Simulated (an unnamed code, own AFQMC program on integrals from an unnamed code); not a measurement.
# Ga− (singlet): AFQMC on the coupled-cluster ladder, aug-cc-pVDZ

Aim: compute Ga− (singlet) with auxiliary-field quantum Monte Carlo on the same integrals as coupled cluster, and set the energies side by side.

Program: unnamed code, Gaussian basis, and an in-house AFQMC program on its integrals; all values are calculated. Level of theory: aug-cc-pVDZ, frozen cores. These are calculated values, not measurements.

Plan: Full CI; PBE (unrestricted); CCSD(T) on RHF; r2SCAN (unrestricted); PBE0 (unrestricted); B3LYP (unrestricted); Full CI; CCSDT(Q) on RHF; wB97M-V (unrestricted); CCSD(T) on RHF; B2PLYP (unrestricted); CCSD(T) on RHF; PBE (unrestricted); r2SCAN (unrestricted); PBE0 (unrestricted); B3LYP (unrestricted); wB97M-V (unrestricted); B2PLYP (unrestricted); Phaseless AFQMC, CISD trial on RHF; Phaseless AFQMC, single-determinant trial on RHF; Phaseless AFQMC, CISD trial on RHF; UHF; CCSD(T) on UHF; Full CI; CCSDT(Q) on UHF; Phaseless AFQMC, CISD trial on UHF; Phaseless AFQMC, single-determinant trial on UHF; Phaseless AFQMC, CISD trial on UHF; Phaseless AFQMC, first-order trial on UHF.

4 further runs of the same task are left out: 4 that didn't finish.

### 1 The atom

A free atom, in its lowest state of this spin that the program finds. No spin-orbit coupling is included. The filled d shell of Ga may be among the frozen orbitals whatever the setting's name suggests; the logs give the count.

1 atom, charge -1, spin multiplicity 1.

### 2 Full CI

File in.yaml:

```yaml
crystal:
  periodic: [false, false, false]
  atoms:
    - {symbol: Ga, position_ang: [0.000000, 0.000000, 0.000000]}
basis:
  gaussian: {orbitals: aug-cc-pVDZ}
total_charge: -1
correlation: {method: fci, electrons: outside_noble_gas}
```

Launch:

```sh
> dft run in.yaml --threads 1 --pin off --events-out ev --progress --plain --max-ram 24576MiB --backend cuda --devices 0, --max-vram 18GiB
```

What it wrote, cut to the lines that bear on the results:

```text
Functional definition: HF
  name "HF"
  cite "Fock, Z. Phys. 61, 126 (1930) doi:10.1007/BF01340294"
  parent pbe
[...]
333 factors; integrals over basis functions are off by at most 3.5e-8 eV
[...]
mean field -52331.78976495 eV, -1923.1578021010 hartree, gradient 2.9e-6 eV, S^2 0.000000; 7 other end points of the search recorded, 0 dependent functions left out; unrestricted orbitals would lower it
14 core orbitals not correlated: weight in the atoms' cores, before any rotation towards them, 1.000 or more for the frozen orbitals, at most 0.000 for the correlated occupied ones
reference -52331.78976495 eV, -1923.1578021010 hartree; 2, 2 occupied and 20, 20 virtual orbitals, 333 factors
state -52333.84969299 eV, -1923.2335030601 hartree
Total energy: -52333.84969299 eV, -1923.2335030601 hartree
```

Wall time 15 s (1 × NVIDIA H100 80GB HBM3 with 1 thread of AMD EPYC 7R13 (Zen 3), shared host); peak host memory 1.6 GiB.

From the report: 6,867 determinants, symmetry Ag.

### 3 PBE (unrestricted)

in.yaml: that of step 2 with these lines changed.

```diff
@@ -7,2 +7,4 @@
 total_charge: -1
-correlation: {method: fci, electrons: outside_noble_gas}
+magnetization: {spin_polarized: true, initial_magnetization: 0}
+hamiltonian: {xc: {name: PBE}}
+output: {orbitals: {seedname: orbitals}}
```

Launch:

```sh
> dft run in.yaml --threads 1 --pin off --events-out ev --progress --plain --max-ram 8192MiB --backend cpu
```

What it wrote, cut to the lines that bear on the results:

```text
Functional definition: PBE
  name "PBE"
  cite "Perdew, Burke & Ernzerhof, Phys. Rev. Lett. 77, 3865 (1996) doi:10.1103/PhysRevLett.77.3865"
  parent pbe
[...]
340 factors; their error is unknown
[...]
mean field -52368.23877870 eV, -1924.4972786501 hartree, gradient 3.0e-6 eV, S^2 1.004200; 16 other end points of the search recorded, 0 dependent functions left out
reference -52368.23880517 eV, -1924.4972796228 hartree; 16, 16 occupied and 20, 20 virtual orbitals, 340 factors
Total energy: -52368.23880517 eV, -1924.4972796228 hartree
```

Wall time 4.1 s (1 thread of AMD EPYC 7R13 (Zen 3), shared host); peak memory 1.6 GiB.

From the report: ⟨S²⟩ of the determinant 1.004 (pure singlet: 0.00). The determinant is far from a pure spin state, so its energy mixes those of several spin states (harmless only where they are near-degenerate, as at dissociation).

### 4 CCSD(T) on RHF

File in.yaml:

```yaml
crystal:
  periodic: [false, false, false]
  atoms:
    - {symbol: Ga, position_ang: [0.000000, 0.000000, 0.000000]}
basis:
  gaussian: {orbitals: aug-cc-pVDZ}
total_charge: -1
magnetization: {spin_polarized: false}
correlation: {method: ccsd_t, electrons: outside_noble_gas, hamiltonian_folder: ham}
```

Launch:

```sh
> dft run in.yaml --threads 1 --pin off --events-out ev --progress --plain --max-ram 24576MiB --backend cuda --devices 0, --max-vram 18GiB
```

What it wrote, cut to the lines that bear on the results:

```text
Functional definition: HF
  name "HF"
  cite "Fock, Z. Phys. 61, 126 (1930) doi:10.1007/BF01340294"
  parent pbe
[...]
244 factors; integrals over basis functions are off by at most 6.6e-5 eV
[...]
mean field -52331.78976496 eV, -1923.1578021013 hartree, gradient 4.3e-6 eV, S^2 0.000000; 8 other end points of the search recorded, 0 dependent functions left out; unrestricted orbitals would lower it
[...]
reference -52331.78976496 eV, -1923.1578021013 hartree; 2, 2 occupied and 20, 20 virtual orbitals, 244 factors
second order -1.33264775 eV of doubles, -0.00000000 eV of singles
cycle   1  -1.90889990 eV  change   -2.8e-3 eV  update   3.7e-3
[...]
cycle  10  -1.91414038 eV  change    1.4e-6 eV  update   1.7e-6
perturbative correction -0.07036523 eV, -0.0025858747 hartree
Total energy: -52333.77427058 eV, -1923.2307313375 hartree
```

It took 10 s on 1 × NVIDIA H100 80GB HBM3 with 1 thread of AMD EPYC 7R13 (Zen 3), shared host; peak host memory 1.6 GiB.

From the report: correlation -1.9845 eV; T1 0.017; largest double amplitude 0.17.

This run also writes the integrals to the folder ham.

### 5 r2SCAN (unrestricted)

File in.yaml:

```yaml
crystal:
  periodic: [false, false, false]
  atoms:
    - {symbol: Ga, position_ang: [0.000000, 0.000000, 0.000000]}
basis:
  gaussian: {orbitals: aug-cc-pVDZ}
total_charge: -1
magnetization: {spin_polarized: true, initial_magnetization: 0}
hamiltonian: {xc: {name: r2SCAN}}
```

Launch:

```sh
> dft run in.yaml --threads 1 --pin off --events-out ev --progress --plain --max-ram 8192MiB --backend cpu
```

What it wrote, cut to the lines that bear on the results:

```text
Functional definition: r2SCAN
  name "r2SCAN"
  cite "Furness, Kaplan, Ning, Perdew & Sun, J. Phys. Chem. Lett. 11, 8208 (2020) doi:10.1021/acs.jpclett.0c02405"
  cite "Furness, Kaplan, Ning, Perdew & Sun, J. Phys. Chem. Lett. 11, 9248 (2020) doi:10.1021/acs.jpclett.0c03077"
  parent r2scan
[...]
340 factors; their error is unknown
[...]
mean field -52375.73911343 eV, -1924.7729108673 hartree, gradient 4.5e-6 eV, S^2 1.012564; 14 other end points of the search recorded, 0 dependent functions left out
reference -52375.73924614 eV, -1924.7729157446 hartree; 16, 16 occupied and 20, 20 virtual orbitals, 340 factors
Total energy: -52375.73924614 eV, -1924.7729157446 hartree
```

Wall time 11 s (1 thread of AMD EPYC 7R13 (Zen 3), shared host); peak memory 1.6 GiB.

From the report: ⟨S²⟩ of the determinant 1.013 (pure singlet: 0.00). The determinant is far from a pure spin state, so its energy mixes those of several spin states (harmless only where they are near-degenerate, as at dissociation).

### 6 PBE0 (unrestricted)

in.yaml: that of step 5 with these lines changed.

```diff
@@ -8,2 +8,3 @@
 magnetization: {spin_polarized: true, initial_magnetization: 0}
-hamiltonian: {xc: {name: r2SCAN}}
+hamiltonian: {xc: {name: PBE0}}
+output: {orbitals: {seedname: orbitals}}
```

Launched as before.

What it wrote, cut to the lines that bear on the results:

```text
Functional definition: PBE0
  name "PBE0"
  cite "Adamo & Barone, J. Chem. Phys. 110, 6158 (1999) doi:10.1063/1.478522"
  cite "Perdew, Burke & Ernzerhof, Phys. Rev. Lett. 77, 3865 (1996) doi:10.1103/PhysRevLett.77.3865"
  parent pbe
[...]
244 factors; integrals over basis functions are off by at most 6.6e-5 eV
[...]
mean field -52369.20571592 eV, -1924.5328129375 hartree, gradient 4.2e-5 eV, S^2 1.007142; 18 other end points of the search recorded, 0 dependent functions left out
reference -52369.20573622 eV, -1924.5328136836 hartree; 16, 16 occupied and 20, 20 virtual orbitals, 244 factors
Total energy: -52369.20573622 eV, -1924.5328136836 hartree
```

It took 6 s on 1 thread of AMD EPYC 7R13 (Zen 3), shared host; peak memory 1.6 GiB.

From the report: ⟨S²⟩ of the determinant 1.007 (pure singlet: 0.00). The determinant is far from a pure spin state, so its energy mixes those of several spin states (harmless only where they are near-degenerate, as at dissociation).

### 7 B3LYP (unrestricted)

in.yaml: that of step 6 with these lines changed.

```diff
@@ -8,3 +8,2 @@
 magnetization: {spin_polarized: true, initial_magnetization: 0}
-hamiltonian: {xc: {name: PBE0}}
-output: {orbitals: {seedname: orbitals}}
+hamiltonian: {xc: {name: B3LYP}}
```

Same command.

What it wrote, cut to the lines that bear on the results:

```text
Functional definition: B3LYP
  name "B3LYP"
  cite "Stephens, Devlin, Chabalowski & Frisch, J. Phys. Chem. 98, 11623 (1994) doi:10.1021/j100096a001"
  cite "Becke, Phys. Rev. A 38, 3098 (1988) doi:10.1103/PhysRevA.38.3098"
  cite "Lee, Yang & Parr, Phys. Rev. B 37, 785 (1988) doi:10.1103/PhysRevB.37.785"
  cite "Vosko, Wilk & Nusair, Can. J. Phys. 58, 1200 (1980) doi:10.1139/p80-159"
[...]
244 factors; integrals over basis functions are off by at most 6.6e-5 eV
[...]
mean field -52377.66857502 eV, -1924.8438172731 hartree, gradient 1.6e-5 eV, S^2 1.004290; 23 other end points of the search recorded, 0 dependent functions left out
reference -52377.66871303 eV, -1924.8438223449 hartree; 16, 16 occupied and 20, 20 virtual orbitals, 244 factors
Total energy: -52377.66871303 eV, -1924.8438223449 hartree
```

Wall time 7.5 s (1 thread of AMD EPYC 7R13 (Zen 3), shared host); peak memory 1.6 GiB.

From the report: ⟨S²⟩ of the determinant 1.004 (pure singlet: 0.00). The determinant is far from a pure spin state, so its energy mixes those of several spin states (harmless only where they are near-degenerate, as at dissociation).

### 8 Full CI

File in.yaml:

```yaml
hamiltonian:
  integrals:
    folder: ../ham
correlation: {method: fci}
```

Launch:

```sh
> dft run in.yaml --threads 1 --pin off --events-out ev --progress --plain --max-ram 24576MiB --backend cuda --devices 0, --max-vram 18GiB
```

What it wrote:

```text
Functional definition: HF
  name "HF"
  cite "Fock, Z. Phys. 61, 126 (1930) doi:10.1007/BF01340294"
  parent pbe
  exchange = exact_x
  correlation = 0
reference -52331.78976496 eV, -1923.1578021013 hartree; 2, 2 occupied and 20, 20 virtual orbitals, 244 factors
state -52333.84968884 eV, -1923.2335029073 hartree
Total energy: -52333.84968884 eV, -1923.2335029073 hartree
```

Run time: 19 s. Hardware: 1 × NVIDIA H100 80GB HBM3 with 1 thread of AMD EPYC 7R13 (Zen 3), shared host; peak host memory 1.6 GiB.

From the report: 6,867 determinants.

### 9 CCSDT(Q) on RHF

File in.yaml:

```yaml
crystal:
  periodic: [false, false, false]
  atoms:
    - {symbol: Ga, position_ang: [0.000000, 0.000000, 0.000000]}
basis:
  gaussian: {orbitals: aug-cc-pVDZ}
total_charge: -1
magnetization: {spin_polarized: false}
correlation: {method: ccsdt_q, electrons: outside_noble_gas}
```

The command is unchanged.

What it wrote, cut to the lines that bear on the results:

```text
Functional definition: HF
  name "HF"
  cite "Fock, Z. Phys. 61, 126 (1930) doi:10.1007/BF01340294"
  parent pbe
[...]
333 factors; integrals over basis functions are off by at most 3.5e-8 eV
[...]
mean field -52331.78976495 eV, -1923.1578021010 hartree, gradient 2.9e-6 eV, S^2 0.000000; 8 other end points of the search recorded, 0 dependent functions left out; unrestricted orbitals would lower it
[...]
reference -52331.78976495 eV, -1923.1578021010 hartree; 2, 2 occupied and 20, 20 virtual orbitals, 333 factors
second order -1.33265503 eV of doubles, -0.00000000 eV of singles
cycle   1  -1.68328154 eV  change   -3.5e-1 eV  update   8.8e-2
[...]
cycle  18  -2.02421250 eV  change    2.7e-7 eV  update   3.5e-7
perturbative correction -0.02473959 eV, -0.0009091633 hartree
Total energy: -52333.83871705 eV, -1923.2330997016 hartree
```

It took 4 s on 1 × NVIDIA H100 80GB HBM3 with 1 thread of AMD EPYC 7R13 (Zen 3), shared host; peak host memory 1.6 GiB.

From the report: correlation -2.0490 eV; T1 0.014; largest double amplitude 0.24.

### 10 wB97M-V (unrestricted)

File in.yaml:

```yaml
crystal:
  periodic: [false, false, false]
  atoms:
    - {symbol: Ga, position_ang: [0.000000, 0.000000, 0.000000]}
basis:
  gaussian: {orbitals: aug-cc-pVDZ}
total_charge: -1
magnetization: {spin_polarized: true, initial_magnetization: 0}
hamiltonian: {xc: {name: wB97M-V}}
output: {orbitals: {seedname: orbitals}}
```

Launch:

```sh
> dft run in.yaml --threads 1 --pin off --events-out ev --progress --plain --max-ram 8192MiB --backend cpu
```

What it wrote, cut to the lines that bear on the results:

```text
Functional definition: wB97M-V
  name "wB97M-V"
  cite "Mardirossian & Head-Gordon, J. Chem. Phys. 144, 214110 (2016) doi:10.1063/1.4952647"
  cite "Becke, J. Chem. Phys. 107, 8554 (1997) doi:10.1063/1.475007"
  cite "Vydrov & Van Voorhis, J. Chem. Phys. 133, 244103 (2010) doi:10.1063/1.3521275"
  # Of w^i u^j: cxij and so on, Table III.
[...]
  gx(w, u) = 1 - cx + cx01*u + cx10*w
[...]
244 factors; integrals over basis functions are off by at most 6.6e-5 eV
90 factors; integrals over basis functions are off by at most 2.0e-4 eV
[...]
mean field -52373.21901507 eV, -1924.6802989611 hartree, gradient 2.3e-5 eV, S^2 1.005017; 9 other end points of the search recorded, 0 dependent functions left out
reference -52373.21900526 eV, -1924.6802986003 hartree; 16, 16 occupied and 20, 20 virtual orbitals, 244 factors
Total energy: -52373.21900526 eV, -1924.6802986003 hartree
```

It took 8.5 s on 1 thread of AMD EPYC 7R13 (Zen 3), shared host; peak memory 1.6 GiB.

From the report: ⟨S²⟩ of the determinant 1.005 (pure singlet: 0.00). The determinant is far from a pure spin state, so its energy mixes those of several spin states (harmless only where they are near-degenerate, as at dissociation).

### 11 CCSD(T) on RHF

File in.yaml:

```yaml
crystal:
  periodic: [false, false, false]
  atoms:
    - {symbol: Ga, position_ang: [0.000000, 0.000000, 0.000000]}
basis:
  gaussian: {orbitals: "def2-TZVPPD.json"}
total_charge: -1
magnetization: {spin_polarized: false}
correlation: {method: ccsd_t, electrons: outside_noble_gas}
```

Launch:

```sh
> dft run in.yaml --threads 1 --pin off --events-out ev --progress --plain --max-ram 24576MiB --backend cuda --devices 0, --max-vram 18GiB
```

What it wrote, cut to the lines that bear on the results:

```text
Functional definition: HF
  name "HF"
  cite "Fock, Z. Phys. 61, 126 (1930) doi:10.1007/BF01340294"
  parent pbe
[...]
339 factors; integrals over basis functions are off by at most 1.4e-4 eV
[...]
mean field -52331.86836207 eV, -1923.1606904915 hartree, gradient 2.9e-6 eV, S^2 0.000000; 4 other end points of the search recorded, 0 dependent functions left out; unrestricted orbitals would lower it
[...]
reference -52331.86836207 eV, -1923.1606904915 hartree; 2, 2 occupied and 38, 38 virtual orbitals, 339 factors
second order -1.51794311 eV of doubles, -0.00000000 eV of singles
cycle   1  -2.12213787 eV  change   -2.8e-2 eV  update   2.8e-2
[...]
cycle  10  -2.15332239 eV  change    5.1e-7 eV  update   2.3e-6
perturbative correction -0.09899020 eV, -0.0036378226 hartree
Total energy: -52334.12067465 eV, -1923.2434614525 hartree
```

It took 3.3 s on 1 × NVIDIA H100 80GB HBM3 with 1 thread of AMD EPYC 7R13 (Zen 3), shared host; peak host memory 1.6 GiB.

From the report: correlation -2.2523 eV; T1 0.014; largest double amplitude 0.29.

### 12 B2PLYP (unrestricted)

File in.yaml:

```yaml
crystal:
  periodic: [false, false, false]
  atoms:
    - {symbol: Ga, position_ang: [0.000000, 0.000000, 0.000000]}
basis:
  gaussian: {orbitals: aug-cc-pVDZ}
total_charge: -1
magnetization: {spin_polarized: true, initial_magnetization: 0}
hamiltonian: {xc: {name: B2PLYP}}
correlation: {electrons: outside_noble_gas}
```

Launch:

```sh
> dft run in.yaml --threads 1 --pin off --events-out ev --progress --plain --max-ram 8192MiB --backend cpu
```

What it wrote, cut to the lines that bear on the results:

```text
Functional definition: B2PLYP
  name "B2PLYP"
  cite "Grimme, J. Chem. Phys. 124, 034108 (2006) doi:10.1063/1.2148954"
  cite "Becke, Phys. Rev. A 38, 3098 (1988) doi:10.1103/PhysRevA.38.3098"
  cite "Lee, Yang & Parr, Phys. Rev. B 37, 785 (1988) doi:10.1103/PhysRevB.37.785"
[...]
244 factors; integrals over basis functions are off by at most 6.6e-5 eV
[...]
mean field -52364.38326373 eV, -1924.3555910884 hartree, gradient 6.1e-6 eV, S^2 1.009674; 8 other end points of the search recorded, 0 dependent functions left out
14 core orbitals not correlated: weight in the atoms' cores, before any rotation towards them, 1.000 or more for the frozen orbitals, at most 0.000 for the correlated occupied ones
reference -52364.38334955 eV, -1924.3555942421 hartree; 2, 2 occupied and 20, 20 virtual orbitals, 244 factors
second order -1.41785716 eV of doubles, -0.00000000 eV of singles
Total energy: -52364.76617098 eV, -1924.3696626703 hartree
```

It took 4.5 s on 1 thread of AMD EPYC 7R13 (Zen 3), shared host; peak memory 1.6 GiB.

From the report: ⟨S²⟩ of the determinant 1.010 (pure singlet: 0.00). The determinant is far from a pure spin state, so its energy mixes those of several spin states (harmless only where they are near-degenerate, as at dissociation).

### 13 CCSD(T) on RHF

File in.yaml:

```yaml
crystal:
  periodic: [false, false, false]
  atoms:
    - {symbol: Ga, position_ang: [0.000000, 0.000000, 0.000000]}
basis:
  gaussian: {orbitals: "def2-QZVPPD.json"}
total_charge: -1
magnetization: {spin_polarized: false}
correlation: {method: ccsd_t, electrons: outside_noble_gas}
```

Launch:

```sh
> dft run in.yaml --threads 1 --pin off --events-out ev --progress --plain --max-ram 24576MiB --backend cuda --devices 0, --max-vram 18GiB
```

What it wrote, cut to the lines that bear on the results:

```text
Functional definition: HF
  name "HF"
  cite "Fock, Z. Phys. 61, 126 (1930) doi:10.1007/BF01340294"
  parent pbe
[...]
637 factors; integrals over basis functions are off by at most 1.9e-4 eV
[...]
mean field -52333.39021264 eV, -1923.2166174686 hartree, gradient 4.1e-7 eV, S^2 0.000000; 9 other end points of the search recorded, 0 dependent functions left out; unrestricted orbitals would lower it
[...]
reference -52333.39021264 eV, -1923.2166174686 hartree; 2, 2 occupied and 79, 79 virtual orbitals, 637 factors
second order -1.62431817 eV of doubles, -0.00000000 eV of singles
cycle   1  -2.11656275 eV  change   -3.9e-2 eV  update   3.2e-2
[...]
cycle  11  -2.16634259 eV  change   -2.9e-6 eV  update   2.8e-6
perturbative correction -0.10536618 eV, -0.0038721358 hartree
Total energy: -52335.66192141 eV, -1923.3001012260 hartree
```

Run time: 4.9 s. Hardware: 1 × NVIDIA H100 80GB HBM3 with 1 thread of AMD EPYC 7R13 (Zen 3), shared host; peak host memory 1.6 GiB.

From the report: correlation -2.2717 eV; T1 0.019; largest double amplitude 0.23.

### 14 PBE (unrestricted)

File in.yaml:

```yaml
crystal:
  periodic: [false, false, false]
  atoms:
    - {symbol: Ga, position_ang: [0.000000, 0.000000, 0.000000]}
basis:
  gaussian: {orbitals: def2-TZVPD}
total_charge: -1
magnetization: {spin_polarized: true, initial_magnetization: 0}
hamiltonian: {xc: {name: PBE}}
output: {orbitals: {seedname: orbitals}}
```

Launch:

```sh
> dft run in.yaml --threads 1 --pin off --events-out ev --progress --plain --max-ram 8192MiB --backend cpu
```

What it wrote, cut to the lines that bear on the results:

```text
Functional definition: PBE
  name "PBE"
  cite "Perdew, Burke & Ernzerhof, Phys. Rev. Lett. 77, 3865 (1996) doi:10.1103/PhysRevLett.77.3865"
  parent pbe
[...]
376 factors; their error is unknown
[...]
mean field -52368.48244218 eV, -1924.5062331179 hartree, gradient 1.0e-5 eV, S^2 1.007168; 13 other end points of the search recorded, 0 dependent functions left out
reference -52368.48246651 eV, -1924.5062340119 hartree; 16, 16 occupied and 38, 38 virtual orbitals, 376 factors
Total energy: -52368.48246651 eV, -1924.5062340119 hartree
```

Wall time 5.5 s (1 thread of AMD EPYC 7R13 (Zen 3), shared host); peak memory 1.6 GiB.

From the report: ⟨S²⟩ of the determinant 1.007 (pure singlet: 0.00). The determinant is far from a pure spin state, so its energy mixes those of several spin states (harmless only where they are near-degenerate, as at dissociation).

### 15 r2SCAN (unrestricted)

in.yaml: that of step 14 with these lines changed.

```diff
@@ -8,3 +8,2 @@
 magnetization: {spin_polarized: true, initial_magnetization: 0}
-hamiltonian: {xc: {name: PBE}}
-output: {orbitals: {seedname: orbitals}}
+hamiltonian: {xc: {name: r2SCAN}}
```

Same command.

What it wrote, cut to the lines that bear on the results:

```text
Functional definition: r2SCAN
  name "r2SCAN"
  cite "Furness, Kaplan, Ning, Perdew & Sun, J. Phys. Chem. Lett. 11, 8208 (2020) doi:10.1021/acs.jpclett.0c02405"
  cite "Furness, Kaplan, Ning, Perdew & Sun, J. Phys. Chem. Lett. 11, 9248 (2020) doi:10.1021/acs.jpclett.0c03077"
  parent r2scan
[...]
376 factors; their error is unknown
[...]
mean field -52376.13740839 eV, -1924.7875479375 hartree, gradient 2.0e-5 eV, S^2 1.018363; 11 other end points of the search recorded, 0 dependent functions left out
reference -52376.13742095 eV, -1924.7875483987 hartree; 16, 16 occupied and 38, 38 virtual orbitals, 376 factors
Total energy: -52376.13742095 eV, -1924.7875483987 hartree
```

Wall time 12 s (1 thread of AMD EPYC 7R13 (Zen 3), shared host); peak memory 1.6 GiB.

From the report: ⟨S²⟩ of the determinant 1.018 (pure singlet: 0.00). The determinant is far from a pure spin state, so its energy mixes those of several spin states (harmless only where they are near-degenerate, as at dissociation).

(Continued in part 2 of 3.)
